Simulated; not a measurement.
# Rb2AlTlBr6 (Fm-3m): relaxation of cell and ions from a Python script, part 2 of 2

The task is a relaxation of cell and ions, for Rb2AlTlBr6 (Fm-3m), with the Python package of the program.

### 6 The same input on the command line

The engine's input of that run, saved to a file, gives the whole log.

Input file input.yaml:

```yaml
crystal:
  lattice: { bravais: fcc, a: 11.406438 }
  space_group: 225
  atoms:
    - { symbol: Rb, position: [0.25, 0.25, 0.75] }
    - { symbol: Al, position: [0.0, 0.0, 0.0] }
    - { symbol: Tl, position: [0.5, 0.0, 0.0] }
    - { symbol: Br, position: [0.221834, 0.0, 0.0] }
  reduce_to_primitive: true
kpoints:
  mp_grid: { grid: [4, 4, 4] }
hamiltonian:
  xc: lda
scf:
  occupations: { method: methfessel_paxton, width: 0.02 }
relax:
  f_tol: 0.02
  cell: { stress_tol: 0.05, fix: [shape] }
output:
  write_potential_components: true
```

Run with:

```
dft run input.yaml --threads 1 --pin off --max-ram 3072MiB --backend cpu --events-out ev --progress --plain --runs-dir out
```

What it wrote:

```text
Warning: RAYON_NUM_THREADS=1 ignored (pool sized by the plan → 1); use --threads N
The last accepted step is kept in <dir> (removed where the run ends without a failure and the disk answers)
crystal.space_group: 225 is read as Fm-3m: the typed cell holds Rb8Al4Tl4Br24 (Rb 8c, Al 4a, Tl 4b, Br 24e). Least distances (Å): Rb–Rb 5.703, Rb–Al 4.939, Rb–Tl 4.939, Rb–Br 4.046, Al–Al 8.066, Al–Tl 5.703, Al–Br 2.530, Tl–Tl 8.066, Tl–Br 3.173, Br–Br 3.578
crystal.space_group generates its sites in this order, which a site index counts, at these fractional coordinates of the primitive cell where crystal.reduce_to_primitive is true, and else of the cell that is read (crystal.supercell repeats the list replica by replica, and crystal.defects acts on that): 0: Rb [0.750000, 0.750000, 0.750000]; 1: Rb [0.250000, 0.250000, 0.250000]; 2: Al [0.000000, 0.000000, 0.000000]; 3: Tl [0.500000, 0.500000, 0.500000]; 4: Br [0.778166, 0.221834, 0.221834]; 5: Br [0.221834, 0.221834, 0.778166]; 6: Br [0.778166, 0.778166, 0.221834]; 7: Br [0.221834, 0.778166, 0.221834]; 8: Br [0.778166, 0.221834, 0.778166]; 9: Br [0.221834, 0.778166, 0.778166];
Engine: dft, aarch64-unknown-linux-gnu
Pseudopotentials: kind: paw
Pseudopotential: Rb, paw, valence charge 9, recommended cutoff 420 eV (normal), Rb.paw
Pseudopotential: Al, paw, valence charge 3, recommended cutoff 420 eV (normal), Al.paw
Pseudopotential: Tl, paw, valence charge 13, recommended cutoff 420 eV (normal), Tl.paw
Pseudopotential: Br, paw, valence charge 7, recommended cutoff 420 eV (normal), Br.paw
Functional definition: SPW92
  exchange = slater_x
  correlation = pw_c
Crystal: 10 atoms, lattice volume = 371.014 Å³
Basis set: ecut = 420 eV, 7343 PW (Γ)
Bands: 48, of which v1, the nominal top of the filled ones, is band 38 counted from 1 (37 counted from 0)
Symmetry: 48 space group operations
Space group: Fm-3m (ITA 225), of the structure as read, at distance tolerance 7.2e-5 Å
k-points: 8 of 64
Non-local potential: Rb, projectors of the file, l = 0: 3, l = 1: 2, l = 2: 2
Non-local potential: Al, projectors of the file, l = 0: 2, l = 1: 2, l = 2: 1
Non-local potential: Tl, projectors of the file, l = 0: 2, l = 1: 2, l = 2: 2, l = 3: 1
Non-local potential: Br, projectors of the file, l = 0: 2, l = 1: 2, l = 2: 2
PAW form: soft (Blöchl's): semilocal exchange-correlation on the pseudo side does not see the compensation charge
PAW frozen core: Rb, regenerated for the run's functional, and the local potential with it (the file was generated under x = pbe(κ = 0.804, μ = 0.2195149727645171), c = pbe(β = 0.06672455060314922))
PAW frozen core: Al, regenerated for the run's functional, and the local potential with it (the file was generated under x = pbe(κ = 0.804, μ = 0.2195149727645171), c = pbe(β = 0.06672455060314922))
PAW frozen core: Tl, regenerated for the run's functional, and the local potential with it (the file was generated under x = pbe(κ = 0.804, μ = 0.2195149727645171), c = pbe(β = 0.06672455060314922))
PAW frozen core: Br, regenerated for the run's functional, and the local potential with it (the file was generated under x = pbe(κ = 0.804, μ = 0.2195149727645171), c = pbe(β = 0.06672455060314922))
PAW one-centre angular grid: Rb, 110 points (default); XC on 64 Gauss nodes
PAW one-centre angular grid: Al, 110 points (default); XC on 64 Gauss nodes
PAW one-centre angular grid: Tl, 590 points (default); XC on 64 Gauss nodes
PAW one-centre angular grid: Br, 110 points (default); XC on 64 Gauss nodes
Initial density: superposition of atomic densities (neutral atoms: chi_scale 0, normalization atom), corrected by the library's trained network
Initial wavefunctions: pseudopotential atomic-orbital guess
Functional: x = slater, c = lda
SCF iter   1: F=—  HF=-34176.452998 eV  |F-HF|=—  |Δ(HF+E_count)|=         —  Δρ=3.87e-3  dr2=3.58e-2  ethr=1.77e-3  ⟨swp⟩=10.1  Hψ=2043  notcnv=0  defer=6
preconditioner: auto → Resta (q_TF=auto, 2.095 Å⁻¹)  ε∞=3.0  [insulator: Δε(μ)=2.571 eV  Ē_g=11.461 eV  σ=0.020 eV  W_gap=1.00  n_scr=58 (ndim 8)  ℏωp=16.4 eV  f_vac=0.062  D(μ)=0.00/eV (n_scr^D=0)  ε∞_Penn≈3.0]
SCF iter   2: F=—  HF=-34176.450338 eV  |F-HF|=—  |Δ(HF+E_count)|=   2.66e-3  S|Δr|=    0.00e0  Δρ=2.00e-3  dr2=1.12e-2  ethr=4.71e-5  ⟨swp⟩=2.6  Hψ=688  notcnv=0  defer=35
SCF iter   3: F=—  HF=-34176.448168 eV  |F-HF|=—  |Δ(HF+E_count)|=   2.17e-3  S|Δr|=    0.00e0  Δρ=3.87e-4  dr2=1.30e-3  ethr=1.47e-5  ⟨swp⟩=2.0  Hψ=525  notcnv=0  defer=35
SCF iter   4: F=—  HF=-34176.447900 eV  |F-HF|=—  |Δ(HF+E_count)|=   2.68e-4  S|Δr|=    0.00e0  Δρ=1.15e-4  dr2=7.44e-5  ethr=1.71e-6  ⟨swp⟩=2.0  Hψ=489  notcnv=0  defer=35
SCF iter   5: F=—  HF=-34176.447819 eV  |F-HF|=—  |Δ(HF+E_count)|=   8.12e-5  S|Δr|=    0.00e0  Δρ=3.24e-5  dr2=8.36e-6  ethr=9.79e-8  ⟨swp⟩=3.0  Hψ=749  notcnv=0  defer=35
SCF iter   6: F=—  HF=-34176.447820 eV  |F-HF|=—  |Δ(HF+E_count)|=   1.75e-6  S|Δr|=    0.00e0  Δρ=7.00e-6  dr2=5.56e-7  ethr=1.10e-8  ⟨swp⟩=2.0  Hψ=491  notcnv=0  defer=35
SCF iter   7: F=-34176.447820 eV  HF=-34176.447820 eV  |F-HF|=2.58e-8  |Δ(HF+E_count)|=   8.14e-8  S|Δr|=    0.00e0  Δρ=2.22e-6  dr2=4.16e-8  ethr=1.32e-10  ⟨swp⟩=10.0  Hψ=2791  notcnv=0
SCF 1 converged in 7 iterations: F = -34176.447820 eV  dr2 = 4.16e-8
relax step   1: F+E_penalty+E_count = -34176.44782016 eV  Δ(F+E_penalty+E_count) = +0.000e0 eV  max|allowed force component| = 1.029e-1 eV/Å  Δτ_max = 0.0000 Å  P = -2.384 GPa  Ω = 371.014 Å³  fix = [alpha, beta, gamma, b/a, c/a]  (7 SCF iters, dr2 threshold 1.00e-7 eV, accepted)
Crystal: 10 atoms, lattice volume = 344.281 Å³
Basis set: ecut = 420 eV, 6735 PW (Γ)
Initial density: handed on by an earlier stage of this run
Initial wavefunctions: those handed on with the density
iter 1 solved again at ethr=4.40e-5 eV; its pass at ethr=3.10e-3 eV (dr2=3.34e-2 eV) is discarded
SCF iter   1: F=—  HF=-34176.765724 eV  |F-HF|=—  |Δ(HF+E_count)|=         —  Δρ=1.75e-3  dr2=3.36e-2  ethr=4.40e-5  ⟨swp⟩=5.6  Hψ=2290  notcnv=0  defer=1
preconditioner: auto → Resta (q_TF=auto, 2.121 Å⁻¹)  ε∞=3.1  [insulator: Δε(μ)=2.460 eV  Ē_g=11.694 eV  σ=0.020 eV  W_gap=1.00  n_scr=58 (ndim 8)  ℏωp=17.0 eV  f_vac=0.030  D(μ)=0.00/eV (n_scr^D=0)  ε∞_Penn≈3.1]
SCF iter   2: F=—  HF=-34176.754947 eV  |F-HF|=—  |Δ(HF+E_count)|=   1.08e-2  S|Δr|=    0.00e0  Δρ=9.96e-4  dr2=7.55e-3  ethr=4.40e-5  ⟨swp⟩=4.4  Hψ=726  notcnv=0  defer=5
SCF iter   3: F=—  HF=-34176.751460 eV  |F-HF|=—  |Δ(HF+E_count)|=   3.49e-3  S|Δr|=    0.00e0  Δρ=2.82e-4  dr2=6.28e-4  ethr=9.93e-6  ⟨swp⟩=3.6  Hψ=760  notcnv=0  defer=5
SCF iter   4: F=—  HF=-34176.751173 eV  |F-HF|=—  |Δ(HF+E_count)|=   2.87e-4  S|Δr|=    0.00e0  Δρ=7.23e-5  dr2=4.19e-5  ethr=8.27e-7  ⟨swp⟩=2.0  Hψ=599  notcnv=0  defer=5
SCF iter   5: F=—  HF=-34176.751169 eV  |F-HF|=—  |Δ(HF+E_count)|=   4.14e-6  S|Δr|=    0.00e0  Δρ=2.21e-5  dr2=3.07e-6  ethr=5.52e-8  ⟨swp⟩=2.0  Hψ=512  notcnv=0  defer=5
SCF iter   6: F=-34176.751169 eV  HF=-34176.751169 eV  |F-HF|=1.11e-8  |Δ(HF+E_count)|=   1.22e-7  S|Δr|=    0.00e0  Δρ=4.50e-6  dr2=9.95e-8  ethr=1.32e-9  ⟨swp⟩=10.9  Hψ=3092  notcnv=0
SCF 2 converged in 6 iterations: F = -34176.751169 eV  dr2 = 9.95e-8
relax step   2: F+E_penalty+E_count = -34176.75116855 eV  Δ(F+E_penalty+E_count) = -3.033e-1 eV  max|allowed force component| = 1.117e-2 eV/Å  Δτ_max = 0.0234 Å  P = -1.190 GPa  Ω = 344.281 Å³  energy of the carried Pulay correction = +3.274e-3 eV  fix = [alpha, beta, gamma, b/a, c/a]  (6 SCF iters, dr2 threshold 1.00e-6 eV, accepted)
Crystal: 10 atoms, lattice volume = 316.785 Å³
Basis set: ecut = 420 eV, 6183 PW (Γ)
iter 1 solved again at ethr=4.42e-5 eV; its pass at ethr=3.10e-3 eV (dr2=3.36e-2 eV) is discarded
SCF iter   1: F=—  HF=-34176.816921 eV  |F-HF|=—  |Δ(HF+E_count)|=         —  Δρ=2.25e-3  dr2=3.36e-2  ethr=4.42e-5  ⟨swp⟩=5.0  Hψ=2309  notcnv=0
preconditioner: auto → Resta (q_TF=auto, 2.151 Å⁻¹)  ε∞=3.2  [insulator: Δε(μ)=2.064 eV  Ē_g=11.924 eV  σ=0.020 eV  W_gap=1.00  n_scr=58 (ndim 8)  ℏωp=17.7 eV  f_vac=0.018  D(μ)=0.00/eV (n_scr^D=0)  ε∞_Penn≈3.2]
SCF iter   2: F=—  HF=-34176.806401 eV  |F-HF|=—  |Δ(HF+E_count)|=   1.05e-2  S|Δr|=    0.00e0  Δρ=1.25e-3  dr2=8.02e-3  ethr=4.42e-5  ⟨swp⟩=5.1  Hψ=791  notcnv=0
SCF iter   3: F=—  HF=-34176.802781 eV  |F-HF|=—  |Δ(HF+E_count)|=   3.62e-3  S|Δr|=    0.00e0  Δρ=3.07e-4  dr2=6.55e-4  ethr=1.06e-5  ⟨swp⟩=3.6  Hψ=756  notcnv=0
SCF iter   4: F=—  HF=-34176.802494 eV  |F-HF|=—  |Δ(HF+E_count)|=   2.87e-4  S|Δr|=    0.00e0  Δρ=8.30e-5  dr2=4.48e-5  ethr=8.62e-7  ⟨swp⟩=2.1  Hψ=635  notcnv=0
SCF iter   5: F=—  HF=-34176.802489 eV  |F-HF|=—  |Δ(HF+E_count)|=   5.30e-6  S|Δr|=    0.00e0  Δρ=2.34e-5  dr2=2.81e-6  ethr=5.89e-8  ⟨swp⟩=2.0  Hψ=516  notcnv=0
SCF iter   6: F=-34176.802489 eV  HF=-34176.802489 eV  |F-HF|=2.28e-8  |Δ(HF+E_count)|=   1.60e-7  S|Δr|=    0.00e0  Δρ=4.66e-6  dr2=9.07e-8  ethr=1.32e-9  ⟨swp⟩=10.9  Hψ=3099  notcnv=0
SCF 3 converged in 6 iterations: F = -34176.802489 eV  dr2 = 9.07e-8
relax step   3: F+E_penalty+E_count = -34176.80248873 eV  Δ(F+E_penalty+E_count) = -5.132e-2 eV  max|allowed force component| = 2.021e-1 eV/Å  Δτ_max = 0.0542 Å  P = +0.494 GPa  Ω = 316.785 Å³  energy of the carried Pulay correction = +6.908e-3 eV  fix = [alpha, beta, gamma, b/a, c/a]  (6 SCF iters, dr2 threshold 1.00e-6 eV, accepted)
[... 10 lines left out ...]
relax step   4: F+E_penalty+E_count = -34176.82749015 eV  Δ(F+E_penalty+E_count) = -2.500e-2 eV  max|allowed force component| = 9.334e-2 eV/Å  Δτ_max = 0.0383 Å  P = +0.058 GPa  Ω = 325.851 Å³  energy of the carried Pulay correction = +5.678e-3 eV  fix = [alpha, beta, gamma, b/a, c/a]  (5 SCF iters, dr2 threshold 1.00e-6 eV, accepted)
[... 7 lines left out ...]
relax step   5: F+E_penalty+E_count = -34176.83002778 eV  Δ(F+E_penalty+E_count) = -2.538e-3 eV  max|allowed force component| = 3.559e-3 eV/Å  Δτ_max = 0.0099 Å  P = -0.006 GPa  Ω = 325.231 Å³  energy of the carried Pulay correction = +5.761e-3 eV  fix = [alpha, beta, gamma, b/a, c/a]  (3 SCF iters, dr2 threshold 5.45e-7 eV, accepted)
Initial wavefunctions: pseudopotential atomic-orbital guess (no wavefunctions were taken with the density)
iter 1 solved again at ethr=1.60e-6 eV; its pass at ethr=3.10e-3 eV (dr2=1.22e-3 eV) is discarded
SCF iter   1: F=—  HF=-34176.824592 eV  |F-HF|=—  |Δ(HF+E_count)|=         —  Δρ=1.13e-4  dr2=6.55e-6  ethr=1.60e-6  ⟨swp⟩=4.9  Hψ=3145  notcnv=0
eigensolver tolerance schedule: the retry pair's looser diagonalisation over-reported the residual by 184.95 of it (diagonalisation noise at 0.11 of the residual, at the tolerance the schedule requests for it); recorded, not acted on — ethr = c·dr2/N_el stays at c = 1.0e-1
preconditioner: auto → Resta (q_TF=auto, 2.141 Å⁻¹)  ε∞=3.2  [insulator: Δε(μ)=2.275 eV  Ē_g=11.848 eV  σ=0.020 eV  W_gap=1.00  n_scr=58 (ndim 8)  ℏωp=17.5 eV  f_vac=0.021  D(μ)=0.00/eV (n_scr^D=0)  ε∞_Penn≈3.2]
SCF iter   2: F=—  HF=-34176.824505 eV  |F-HF|=—  |Δ(HF+E_count)|=   8.68e-5  S|Δr|=    0.00e0  Δρ=5.84e-5  dr2=1.63e-6  ethr=8.62e-9  ⟨swp⟩=2.8  Hψ=708  notcnv=0
SCF iter   3: F=—  HF=-34176.824506 eV  |F-HF|=—  |Δ(HF+E_count)|=   9.23e-7  S|Δr|=    0.00e0  Δρ=5.20e-6  dr2=3.63e-8  ethr=2.15e-9  ⟨swp⟩=2.2  Hψ=608  notcnv=0
SCF iter   4: F=—  HF=-34176.824506 eV  |F-HF|=—  |Δ(HF+E_count)|=   4.77e-9  S|Δr|=    0.00e0  Δρ=7.67e-7  dr2=3.04e-9  ethr=4.77e-11  ⟨swp⟩=2.0  Hψ=612  notcnv=0
SCF iter   5: F=—  HF=-34176.824506 eV  |F-HF|=—  |Δ(HF+E_count)|=  6.26e-10  S|Δr|=    0.00e0  Δρ=2.65e-7  dr2=4.96e-10  ethr=4.00e-12  ⟨swp⟩=2.0  Hψ=582  notcnv=0
SCF iter   6: F=-34176.824506 eV  HF=-34176.824506 eV  |F-HF|=1.46e-11  |Δ(HF+E_count)|=  9.46e-11  S|Δr|=    0.00e0  Δρ=5.99e-8  dr2=2.01e-11  ethr=1.00e-12  ⟨swp⟩=10.4  Hψ=2431  notcnv=0
SCF 6 converged in 6 iterations: F = -34176.824506 eV  dr2 = 2.01e-11
relax step   6: F+E_penalty+E_count = -34176.82450591 eV  Δ(F+E_penalty+E_count) = +5.522e-3 eV  max|allowed force component| = 3.525e-3 eV/Å  Δτ_max = 0.0000 Å  P = -0.009 GPa  Ω = 325.231 Å³  fix = [alpha, beta, gamma, b/a, c/a]  stress off target by 8.86e-3 GPa on what of the cell is left free  SCF on the basis re-selected at this cell (its energy is not comparable with the rows above)  (6 SCF iters)
basis re-selected at this cell: Δ(F+E_penalty+E_count) = +5.522e-3 eV, ΔP = -0.003 GPa vs the last step (what re-selecting the basis moved, of the pressure what is left beyond the Pulay correction that the steps carried, after the strain that the cell walked since its last selection, with what the two solves' SCF thresholds leave and, on support functions, any second-order correction that the steps lacked; it is no measure of the basis error at this ecutwfc). This SCF's stress stands 8.86e-3 GPa from its target on what of the cell is left free (relax.cell.stress_tol is 5.00e-2 GPa) and its largest allowed force component is 3.53e-3 eV/Å (relax.f_tol is 2.00e-2 eV/Å): within both
SCF converged after 6 iterations
Stability not checked: this state was not tested for a lower state beside it, because cold or Methfessel-Paxton smearing, or corrected tetrahedra, fill the levels in a way that the test cannot read (fill_not_monotonic; see scf.lower_state_search)
Free energy (F): -34176.824506 eV
Harris-Foulkes:  -34176.824506 eV  (|F-HF|=1.46e-11)
Internal energy: -34176.824506 eV  (E = F + TS)
E sigma→0 (E₀):  -34176.824506 eV
Fermi energy:    4.406348 eV
Step filling:    the computed levels leave a gap of 2.2747 eV = 113.7 smearing widths at the electron count; against every level under it full and every level over it empty, smearing changes F+E_penalty+E_count by +0.00e0 meV and its σ→0 estimate by +0.00e0 meV
--- Per-component energies (eV) ---
  E_band       = -333.658382
  E_kinetic    = 1550.206116
  E_local      = -3733.114385  (includes V_loc(G=0)·N_el)
  E_nonlocal   = 1118.004932
  E_hartree    = 1119.222399
  E_xc         = -2097.691724
  E_vxc        = -1079.116753  (∫ρ·V_xc dr)
  E_paw        = -28320.527250  (= ΣΔE_a)
  E_vpaw       = -428.083152  (= ΣTr[D̂ρ^β])
  E_aug_tail   = 0.000023  (compensation charges beyond the density's cutoff)
  E_ewald      = -3814.620359
  E_core_change = 1.695742  (= ΣΔE_core)
  E_smearing   = -0.000000  (= −TS)
  E_closure    = 0.000000  (closes the sum)
  Σ components = -34176.824506   (vs F -34176.824506, Δ=0.00e0)
--- Forces (eV/Å), atoms counted from 1 ---
  atom   1  Rb    -0.00000000    -0.00000000     0.00000000
  atom   2  Rb     0.00000000     0.00000000    -0.00000000
  atom   3  Al    -0.00000000     0.00000000     0.00000000
  atom   4  Tl    -0.00000000     0.00000000     0.00000000
  atom   5  Br    -0.00352503    -0.00000000     0.00000000
  atom   6  Br    -0.00000000    -0.00000000    -0.00352503
  atom   7  Br     0.00000000     0.00000000     0.00352503
  atom   8  Br     0.00000000    -0.00352503     0.00000000
  atom   9  Br    -0.00000000     0.00352503    -0.00000000
  atom  10  Br     0.00352503    -0.00000000     0.00000000
  max |Σ_I F_I| component: 3.90e-18 eV/Å
--- Stress (GPa, compression-positive) ---
       -0.008864       0.000000       0.000000
       -0.000000      -0.008864      -0.000000
        0.000000      -0.000000      -0.008864
  P = ⅓ Tr σ = -0.0089 GPa (-0.089 kbar)
--- Band table (eV; the first three rows and the last of 8) ---
  k-point 0: bands = ["-22.6198", "-22.6182", "-11.4712", "-10.7847", "-10.7847", "-10.7847", "-10.5349", "-10.5349", "-6.7354", "-6.7354", "-6.7354", "-6.6956", "-6.6956", "-6.6956", "-6.6119", "-6.6119", "-6.5698", "-6.5698", "-6.5698", "-3.6442", "-0.8391", "-0.8391", "-0.8391", "0.3749", "0.3749", "0.3749", "0.3754", "1.6458", "1.6458", "1.7897", "1.7897", "1.7897", "2.0300", "2.0300", "2.0300", "2.6266", "2.6266", "2.6266", "6.6005", "6.7199", "6.7199", "6.7199", "7.8309", "8.2656", "8.2656", "8.3925", "8.9304", "8.9304"]
  k-point 1: bands = ["-22.6195", "-22.6184", "-11.4328", "-10.8448", "-10.7858", "-10.7858", "-10.5348", "-10.5348", "-6.7253", "-6.7253", "-6.7088", "-6.6987", "-6.6987", "-6.6886", "-6.6202", "-6.6202", "-6.5749", "-6.5709", "-6.5709", "-3.3573", "-1.5656", "-0.5992", "-0.5992", "0.3578", "0.4477", "0.4477", "0.6503", "1.2573", "1.2573", "1.6235", "1.6235", "1.8634", "2.0433", "2.0433", "2.2192", "2.4584", "2.4584", "2.5270", "6.1055", "7.1203", "7.4186", "7.4186", "8.1287", "8.6202", "8.6202", "8.7082", "9.3417", "9.3596"]
  k-point 2: bands = ["-22.6189", "-22.6189", "-11.3854", "-10.9136", "-10.7870", "-10.7870", "-10.5348", "-10.5348", "-6.7139", "-6.7139", "-6.7017", "-6.7017", "-6.6811", "-6.6797", "-6.6300", "-6.6300", "-6.5829", "-6.5720", "-6.5720", "-2.5973", "-2.5843", "-0.1909", "-0.1909", "0.3661", "0.4499", "0.4499", "0.6215", "0.8035", "0.8035", "1.4177", "1.4177", "1.9675", "2.0827", "2.0827", "2.3237", "2.3237", "2.3973", "2.5875", "5.5437", "7.7844", "8.2502", "8.2514", "8.2514", "9.4212", "9.4212", "9.5791", "9.5791", "9.5979"]
  k-point 7: bands = ["-22.6189", "-22.6189", "-11.3810", "-10.8509", "-10.7962", "-10.7962", "-10.6033", "-10.5325", "-6.6961", "-6.6961", "-6.6923", "-6.6905", "-6.6897", "-6.6860", "-6.6606", "-6.6244", "-6.5795", "-6.5795", "-6.5752", "-2.3486", "-2.3200", "-0.6130", "-0.6130", "0.1110", "0.3749", "0.3749", "0.7785", "0.8785", "1.3389", "1.3389", "1.6688", "1.6688", "1.7220", "1.8678", "2.0277", "2.3351", "2.3351", "3.2260", "6.6097", "7.7669", "7.7669", "8.7542", "8.7542", "8.8220", "9.3428", "9.6358", "9.7834", "9.7834"]
--- Relaxed structure (5 steps of the walk, 5 accepted, 1 SCFs on fresh bases) ---
  F+E_penalty+E_count = -34176.82450591 eV   max|allowed force component| = 3.525e-3 eV/Å   (the final SCF, on the basis selected at the relaxed cell)
  cell:  # Å, volume = 325.2310 Å³
    - [6.684437064057169e-16, 5.458257081724408, 5.458257081724408]
    - [5.458257081724408, 3.3422185320285845e-16, 5.458257081724408]
    - [5.458257081724408, 5.458257081724408, 1.3849582060227583e-33]
  atoms:
    - { symbol: Rb, position: [0.75, 0.75, 0.7499999999999999] }
    - { symbol: Rb, position: [0.24999999999999992, 0.25, 0.25] }
    - { symbol: Al, position: [7.001611545883925e-19, -1.0929553124508458e-19, -2.557032827882127e-19] }
    - { symbol: Tl, position: [0.49999999999999983, 0.5, 0.5] }
    - { symbol: Br, position: [0.773847424388699, 0.22615257561130092, 0.22615257561130087] }
    - { symbol: Br, position: [0.22615257561130078, 0.226152575611301, 0.773847424388699] }
    - { symbol: Br, position: [0.7738474243886989, 0.7738474243886991, 0.22615257561130087] }
    - { symbol: Br, position: [0.22615257561130092, 0.773847424388699, 0.22615257561130087] }
    - { symbol: Br, position: [0.773847424388699, 0.22615257561130092, 0.773847424388699] }
    - { symbol: Br, position: [0.2261525756113008, 0.773847424388699, 0.773847424388699] }
```

It took 47 s on 1 thread of Arm Neoverse V2, shared host; peak memory 0.53 GiB.

Script and command line differ by 0.000 meV in the energy.

### 7 Summary of results

This closing draws on all 2 parts. Changes of volume or cell count from the first structure of part 1.

```
                                         quantity                                                                         value
                                      free energy                                           -34176.8245 eV (-3417.6825 eV/atom)
                          moves of the relaxation                                                                             4
energy gained (ahead of the last change of basis)                                                                 38.2 meV/atom
                     last largest force component                                                                   0.0035 eV/Å
                        relaxed conventional cell  a = 10.917 Å, b = 10.917 Å, c = 10.917 Å, α = 90.00°, β = 90.00°, γ = 90.00°
                           space group at the end                                                                         Fm-3m
```

Over 4 moves the cell shrank by 12.3 % in volume, and the space group stayed Fm-3m. Notes:
- The energy terms are those on the plane-wave grid, with the one-centre PAW part apart; e_band, e_vxc and e_vpaw aren't summands of the total.
- Only differences from the Fermi energy are physical; the zero of the scale is a convention.
- Energies along a relaxation are free energies. Rows at an unchanged volume are solved on a plane-wave basis chosen afresh for that cell, so the energy jumps there and such rows are no steps of the walk.
- Edges and angles that the script prints are those of the cell as typed, here a primitive one.
- In a crystal with a gap the Fermi level's place inside it depends on smearing and mesh.
- This cell is a computed structure, which may not be the phase found in nature. Spin-orbit coupling is left out, though heavy elements are present.
